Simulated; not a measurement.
# TaCuN2 (R-3m): local probes and further properties, part 2 of 2

Aim: for TaCuN2 (R-3m) in the cell below, make these runs: field gradients and densities at the nuclei; the cell as listed in the source, atoms relaxed; band edges over the zone; levels beside the band edges.

DFT PBE, scalar-relativistic, plane waves, PAW. Earlier steps stand in the parts before.

## 4. Band edges over the zone

input.yaml

```yaml
crystal:
  lattice:
    - [1.577012392, 0.910488529, 5.8420456967]
    - [-1.577012392, 0.910488529, 5.8420456967]
    - [0.0, -1.8209770581, 5.8420456967]
  atoms:
    - { symbol: Ta, position: [0.5, 0.5, 0.5] }
    - { symbol: Cu, position: [0.0, 0.0, 0.0] }
    - { symbol: "N", position: [0.1060280054, 0.1060280054, 0.1060280054] }
    - { symbol: "N", position: [0.8939719946, 0.8939719946, 0.8939719946] }
basis:
  ecutwfc: 420
  ecutrho_ratio: 4
kpoints:
  mp_grid: { grid: [12, 12, 12] }
  band_path: { path: [VBM, CBM], npoints: 2 }
hamiltonian:
  xc: pbe
scf:
  occupations: { method: gaussian, width: 0.05 }
output:
  forces: true
  stress: true
  eigenvalues: true
```

Started as:

```
$ dft run input.yaml --threads 2 --pin off --max-ram 5120MiB --backend cpu --events-out ev --progress --plain --runs-dir out
```

Log (excerpt; [...] marks lines left out):

```text
Warning: RAYON_NUM_THREADS=2 ignored (pool sized by the plan → 2); use --threads N
[...]
Pseudopotentials: kind: paw
Pseudopotential: Ta, paw, valence charge 13, recommended cutoff 420 eV (normal), Ta.paw
Pseudopotential: Cu, paw, valence charge 19, recommended cutoff 420 eV (normal), Cu.paw
Pseudopotential: N, paw, valence charge 5, recommended cutoff 420 eV (normal), N.paw
Functional definition: PBE
[...]
Crystal: 4 atoms, lattice volume = 50.330 Å³
Basis set: ecut = 420 eV, 991 PW (Γ), FFT grids on a1−a3, a2−a3, a3, exchange–correlation on 48×48×90 points (8 copies of the dense FFT grid, shifted against one another)
Bands: 26, of which v1, the nominal top of the filled ones, is band 21 counted from 1 (20 counted from 0)
Symmetry: 12 space group operations
Space group: R-3m (ITA 166), of the structure as read, at distance tolerance 3.7e-5 Å
k-points: 189 of 1728
[...]
NSCF: frozen V_eff on 32 k-points
NSCF: frozen V_eff on 23 k-points
NSCF: frozen V_eff on 9 k-points
NSCF: frozen V_eff on 28 k-points
NSCF: frozen V_eff on 17 k-points
NSCF: frozen V_eff on 8 k-points
NSCF: frozen V_eff on 18 k-points
NSCF: frozen V_eff on 4 k-points
NSCF: frozen V_eff on 10 k-points
NSCF: frozen V_eff on 4 k-points
NSCF: frozen V_eff on 3 k-points
SCF converged after 6 iterations
Free energy (F): -17327.564714 eV
[...]
E sigma→0 (E₀):  -17327.564714 eV
Fermi energy:    12.971227 eV
[...]
--- Forces (eV/Å), atoms counted from 1 ---
  atom   1  Ta     0.00000000     0.00000000    -0.00000000
  atom   2  Cu     0.00000000    -0.00000000     0.00000000
  atom   3  N      0.00000000     0.00000000    -0.00000757
  atom   4  N      0.00000000    -0.00000000     0.00000757
[...]
--- Stress (GPa, compression-positive) ---
        0.001855       0.000000       0.000000
        0.000000       0.001855       0.000000
        0.000000       0.000000       0.001194
  P = ⅓ Tr σ = 0.0016 GPa (0.016 kbar)
--- Band table (eV; the first three rows and the last of 189) ---
[... band rows left out ...]
[...]
```

It took 3.7 s on 2 threads of AMD EPYC 9R45 (Zen 5), shared host; peak memory 0.53 GiB.

In short: volume 12.582 Å³/atom, pressure 0.00 GPa, mesh gap 0.50 eV.

## 5. Levels beside the edges

Edit input.yaml of step 4 so:

```diff
@@ -15,3 +15,2 @@
   mp_grid: { grid: [12, 12, 12] }
-  band_path: { path: [VBM, CBM], npoints: 2 }
 hamiltonian:
@@ -24 +23,34 @@
   eigenvalues: true
+  eigenstates:
+    kpoints:
+      - [0.5, 0.5, 0.5]
+      - [0.505019786, 0.494980214, 0.5]
+      - [0.494980214, 0.505019786, 0.5]
+      - [0.502898175, 0.502898175, 0.49420365]
+      - [0.497101825, 0.497101825, 0.50579635]
+      - [0.518595809, 0.518595809, 0.518595809]
+      - [0.481404191, 0.481404191, 0.481404191]
+      - [0.505598844, 0.498499794, 0.495901362]
+      - [0.494401156, 0.501500206, 0.504098638]
+      - [0.516698748, 0.509599698, 0.513149223]
+      - [0.483301252, 0.490400302, 0.486850777]
+      - [0.515198542, 0.515198542, 0.509050584]
+      - [0.484801458, 0.484801458, 0.490949416]
+      - [0.515307732, 0.509511382, 0.507389771]
+      - [0.484692268, 0.490488618, 0.492610229]
+      - [0.0, 0.0, 0.5]
+      - [0.005019786, -0.005019786, 0.5]
+      - [-0.005019786, 0.005019786, 0.5]
+      - [0.002898175, 0.002898175, 0.49420365]
+      - [-0.002898175, -0.002898175, 0.50579635]
+      - [0.018595809, 0.018595809, 0.518595809]
+      - [-0.018595809, -0.018595809, 0.481404191]
+      - [0.005598844, -0.001500206, 0.495901362]
+      - [-0.005598844, 0.001500206, 0.504098638]
+      - [0.016698748, 0.009599698, 0.513149223]
+      - [-0.016698748, -0.009599698, 0.486850777]
+      - [0.015198542, 0.015198542, 0.509050584]
+      - [-0.015198542, -0.015198542, 0.490949416]
+      - [0.015307732, 0.009511382, 0.507389771]
+      - [-0.015307732, -0.009511382, 0.492610229]
+    e_range: [-2.000733, 2.000733]
```

Started as:

```
$ dft run input.yaml --threads 2 --pin off --max-ram 5120MiB --backend cpu --events-out ev --progress --plain --runs-dir out
```

Log (excerpt; [...] marks lines left out):

```text
Warning: RAYON_NUM_THREADS=2 ignored (pool sized by the plan → 2); use --threads N
[...]
[... 5 set-up lines as earlier in the session ...]
[...]
Crystal: 4 atoms, lattice volume = 50.330 Å³
Basis set: ecut = 420 eV, 991 PW (Γ), FFT grids on a1−a3, a2−a3, a3, exchange–correlation on 48×48×90 points (8 copies of the dense FFT grid, shifted against one another)
Bands: 26, of which v1, the nominal top of the filled ones, is band 21 counted from 1 (20 counted from 0)
[... 2 set-up lines as earlier in the session ...]
k-points: 189 of 1728
[...]
SCF iter   1: F=—  HF=-17327.563800 eV  |F-HF|=—  |Δ(HF+E_count)|=         —  Δρ=3.46e-3  dr2=4.48e-3  ethr=1.77e-3  ⟨swp⟩=5.9  Hψ=20042  notcnv=0
[...]
SCF iter   6: F=-17327.564714 eV  HF=-17327.564714 eV  |F-HF|=9.40e-9  |Δ(HF+E_count)|=   1.24e-7  Δρ=5.95e-6  dr2=9.01e-9  ethr=2.38e-10  ⟨swp⟩=7.6  Hψ=19126  notcnv=0
[...]
NSCF: frozen V_eff on 30 k-points
SCF converged after 6 iterations
Free energy (F): -17327.564714 eV
[...]
E sigma→0 (E₀):  -17327.564714 eV
Fermi energy:    12.971227 eV
[...]
--- Forces (eV/Å), atoms counted from 1 ---
  atom   1  Ta     0.00000000     0.00000000    -0.00000000
  atom   2  Cu     0.00000000    -0.00000000     0.00000000
  atom   3  N      0.00000000     0.00000000    -0.00000757
  atom   4  N      0.00000000    -0.00000000     0.00000757
[...]
--- Stress (GPa, compression-positive) ---
        0.001855       0.000000       0.000000
        0.000000       0.001855       0.000000
        0.000000       0.000000       0.001194
  P = ⅓ Tr σ = 0.0016 GPa (0.016 kbar)
--- Band table (eV; the first three rows and the last of 189) ---
[... band rows left out ...]
[...]
```

It took 2.7 s on 2 threads of AMD EPYC 9R45 (Zen 5), shared host; peak memory 0.52 GiB.

In short: volume 12.582 Å³/atom, pressure 0.00 GPa, mesh gap 0.50 eV.

## 6. Summary of results

The summary covers parts 1 to 2.

```
                              quantity                     value
                largest field gradient  12.66 × 10²¹ V/m² at Ta1
  largest field gradient (listed cell)  12.49 × 10²¹ V/m² at Ta1
           pressure at the listed cell                   3.5 GPa
electron masses along seven directions           0.28 to 2.20 mₑ
    hole masses along seven directions           0.22 to 0.61 mₑ
```

**Reading.** At the listed cell this level shows 3.5 GPa: it wants a larger volume, 12.58 against 12.38 Å³/atom. Spin–orbit coupling is left out, though the cell holds Ta; in elements this heavy it can shift levels and gaps by tenths of an eV.
